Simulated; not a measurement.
# Re2C: properties at the relaxed cell

This session takes Re2C and sets out to measure the bulk modulus from energies at several volumes.

Method: DFT r2SCAN, scalar-relativistic, plane waves, PAW.

## (1) The starting structure

Symmetry: P6_3/mmc, No. 194, hexagonal system. The conventional cell has a = 2.846 Å, b = 2.846 Å, c = 9.844 Å, α = 90.00°, β = 90.00°, γ = 120.00°. Around Re (site symmetry 3m) lie 3 C at 2.16 Å. C (site symmetry -6m2) is surrounded by 6 Re at 2.16 Å.

As a file:

```
Re C
1.0
     2.84649    0.00000    0.00000
    -1.42325    2.46513    0.00000
     0.00000    0.00000    9.84387
Re C
4 2
Direct
  0.33333 0.66667 0.60827
  0.66667 0.33333 0.10827
  0.66667 0.33333 0.39173
  0.33333 0.66667 0.89173
  0.33333 0.66667 0.25000
  0.66667 0.33333 0.75000
```

It goes back to an entry of the Materials Project.

It is the result of an earlier relaxation at this level (volume 11.51 Å³/atom; gap on the mesh: none (metal)).

## (2) Volume × 0.97

input.yaml reads:

```yaml
crystal:
  lattice:
    - [2.8177362121, 0.0, 0.0]
    - [-1.408868106, 2.4402311409, 0.0]
    - [0.0, 0.0, 9.7444281664]
  atoms:
    - { symbol: Re, position: [0.3333333333, 0.6666666667, 0.6082687343] }
    - { symbol: Re, position: [0.6666666667, 0.3333333333, 0.1082687343] }
    - { symbol: Re, position: [0.6666666667, 0.3333333333, 0.3917312657] }
    - { symbol: Re, position: [0.3333333333, 0.6666666667, 0.8917312657] }
    - { symbol: C, position: [0.3333333333, 0.6666666667, 0.25] }
    - { symbol: C, position: [0.6666666667, 0.3333333333, 0.75] }
basis:
  ecutwfc: 500
kpoints:
  mp_grid: { grid: [15, 15, 4] }
hamiltonian:
  xc: r2scan
scf:
  occupations: { method: gaussian, width: 0.1 }
output:
  forces: true
  stress: true
  eigenvalues: true
relax:
  adjacent_minimum: "off"
  f_tol: 0.01
  max_steps: 30
  cell: { stress_tol: 0.1, fix: [volume] }
```

Command:

```bash
$ dft run input.yaml --threads 2 --pin off --max-ram 5120MiB --backend cpu --events-out ev --progress --plain --runs-dir out
```

## (3) Point at V/V0 = 1.03

input.yaml, as its differences from that of step 2:

```diff
@@ -2,5 +2,5 @@
   lattice:
-    - [2.8177362121, 0.0, 0.0]
-    - [-1.408868106, 2.4402311409, 0.0]
-    - [0.0, 0.0, 9.7444281664]
+    - [2.8746755168, 0.0, 0.0]
+    - [-1.4373377584, 2.4895420252, 0.0]
+    - [0.0, 0.0, 9.9413383532]
   atoms:
```

## (4) Volume × 0.94

input.yaml reads:

```yaml
crystal:
  lattice:
    - [2.7857632932, 0.0, 0.0]
    - [-1.3928816466, 2.4125417808, 0.0]
    - [0.0, 0.0, 9.6610587102]
  atoms:
    - { symbol: Re, position: [0.3333333333, 0.6666666667, 0.6081549537] }
    - { symbol: Re, position: [0.6666666667, 0.3333333333, 0.1081549537] }
    - { symbol: Re, position: [0.6666666667, 0.3333333333, 0.3918450463] }
    - { symbol: Re, position: [0.3333333333, 0.6666666667, 0.8918450463] }
    - { symbol: C, position: [0.3333333333, 0.6666666667, 0.25] }
    - { symbol: C, position: [0.6666666667, 0.3333333333, 0.75] }
basis:
  ecutwfc: 500
kpoints:
  mp_grid: { grid: [15, 15, 4] }
hamiltonian:
  xc: r2scan
scf:
  occupations: { method: gaussian, width: 0.1 }
output:
  forces: true
  stress: true
  eigenvalues: true
relax:
  adjacent_minimum: "off"
  f_tol: 0.01
  max_steps: 30
  cell: { stress_tol: 0.1, fix: [volume] }
```

## (5) Volume × 1.06

input.yaml reads:

```yaml
crystal:
  lattice:
    - [2.9050946369, 0.0, 0.0]
    - [-1.4525473185, 2.515885756, 0.0]
    - [0.0, 0.0, 10.0177591699]
  atoms:
    - { symbol: Re, position: [0.3333333333, 0.6666666667, 0.608388258] }
    - { symbol: Re, position: [0.6666666667, 0.3333333333, 0.108388258] }
    - { symbol: Re, position: [0.6666666667, 0.3333333333, 0.391611742] }
    - { symbol: Re, position: [0.3333333333, 0.6666666667, 0.891611742] }
    - { symbol: C, position: [0.3333333333, 0.6666666667, 0.25] }
    - { symbol: C, position: [0.6666666667, 0.3333333333, 0.75] }
basis:
  ecutwfc: 500
kpoints:
  mp_grid: { grid: [15, 15, 4] }
hamiltonian:
  xc: r2scan
scf:
  occupations: { method: gaussian, width: 0.1 }
output:
  forces: true
  stress: true
  eigenvalues: true
relax:
  adjacent_minimum: "off"
  f_tol: 0.01
  max_steps: 30
  cell: { stress_tol: 0.1, fix: [volume] }
```

## (6) Point at V/V0 = 0.91

input.yaml reads:

```yaml
crystal:
  lattice:
    - [2.7532696797, 0.0, 0.0]
    - [-1.3766348399, 2.3844014861, 0.0]
    - [0.0, 0.0, 9.5747882665]
  atoms:
    - { symbol: Re, position: [0.3333333333, 0.6666666667, 0.6080406131] }
    - { symbol: Re, position: [0.6666666667, 0.3333333333, 0.1080406131] }
    - { symbol: Re, position: [0.6666666667, 0.3333333333, 0.3919593869] }
    - { symbol: Re, position: [0.3333333333, 0.6666666667, 0.8919593869] }
    - { symbol: C, position: [0.3333333333, 0.6666666667, 0.25] }
    - { symbol: C, position: [0.6666666667, 0.3333333333, 0.75] }
basis:
  ecutwfc: 500
kpoints:
  mp_grid: { grid: [15, 15, 4] }
hamiltonian:
  xc: r2scan
scf:
  occupations: { method: gaussian, width: 0.1 }
output:
  forces: true
  stress: true
  eigenvalues: true
relax:
  adjacent_minimum: "off"
  f_tol: 0.01
  max_steps: 30
  cell: { stress_tol: 0.1, fix: [volume] }
```

## (7) Point at V/V0 = 1.10

input.yaml reads:

```yaml
crystal:
  lattice:
    - [2.943991093, 0.0, 0.0]
    - [-1.4719955465, 2.549571075, 0.0]
    - [0.0, 0.0, 10.1229010709]
  atoms:
    - { symbol: Re, position: [0.3333333333, 0.6666666667, 0.6085253895] }
    - { symbol: Re, position: [0.6666666667, 0.3333333333, 0.1085253895] }
    - { symbol: Re, position: [0.6666666667, 0.3333333333, 0.3914746105] }
    - { symbol: Re, position: [0.3333333333, 0.6666666667, 0.8914746105] }
    - { symbol: C, position: [0.3333333333, 0.6666666667, 0.25] }
    - { symbol: C, position: [0.6666666667, 0.3333333333, 0.75] }
basis:
  ecutwfc: 500
kpoints:
  mp_grid: { grid: [15, 15, 4] }
hamiltonian:
  xc: r2scan
scf:
  occupations: { method: gaussian, width: 0.1 }
output:
  forces: true
  stress: true
  eigenvalues: true
relax:
  adjacent_minimum: "off"
  f_tol: 0.01
  max_steps: 30
  cell: { stress_tol: 0.1, fix: [volume] }
```

## (8) Volume × 0.88

input.yaml reads:

```yaml
crystal:
  lattice:
    - [2.7201960954, 0.0, 0.0]
    - [-1.3600980477, 2.3557589219, 0.0]
    - [0.0, 0.0, 9.4856596355]
  atoms:
    - { symbol: Re, position: [0.3333333333, 0.6666666667, 0.6079331831] }
    - { symbol: Re, position: [0.6666666667, 0.3333333333, 0.1079331831] }
    - { symbol: Re, position: [0.6666666667, 0.3333333333, 0.3920668169] }
    - { symbol: Re, position: [0.3333333333, 0.6666666667, 0.8920668169] }
    - { symbol: C, position: [0.3333333333, 0.6666666667, 0.25] }
    - { symbol: C, position: [0.6666666667, 0.3333333333, 0.75] }
basis:
  ecutwfc: 500
kpoints:
  mp_grid: { grid: [15, 15, 4] }
hamiltonian:
  xc: r2scan
scf:
  occupations: { method: gaussian, width: 0.1 }
output:
  forces: true
  stress: true
  eigenvalues: true
relax:
  adjacent_minimum: "off"
  f_tol: 0.01
  max_steps: 30
  cell: { stress_tol: 0.1, fix: [volume] }
```

(Steps that only read results are left out.)

Q: Predict the outcome of this session. Wanted: equilibrium volume of the fit; bulk modulus.

**Answer**, as computed:

| quantity | value |
| --- | --- |
| equilibrium volume of the fit | 11.51 Å³/atom |
| bulk modulus | 421 GPa |
| its pressure derivative | 4.4 |

What this shows: The fit puts the minimum at 11.51 Å³/atom with B = 421 GPa and B' = 4.4. Against the measured bulk modulus of Re2C, 375 GPa (“Novel rhenium carbides at 200 GPa”, 2020, arxiv:2002.01221), the calculated 421 GPa is off by +12.2 %. The calculation is for zero temperature. Spin-orbit coupling is left out for Re.

**Sources of the measured values.**

From “Novel rhenium carbides at 200 GPa”, 2020, arxiv:2002.01221, for a bulk crystal of Re2C: bulk modulus 375 ± 15 GPa.

Wall-clock times with 6 atoms in the input, where recorded: r2SCAN fixed-volume relaxation (7 runs), 89 s to 2.2 min each; r2SCAN cell relaxation, 3.7 min. They ran on 2 threads of Intel Xeon at 2.5 GHz (Skylake/Cascade Lake). The times give a sense of scale, and aren't a controlled comparison. The hosts were shared, and the program was a development build.
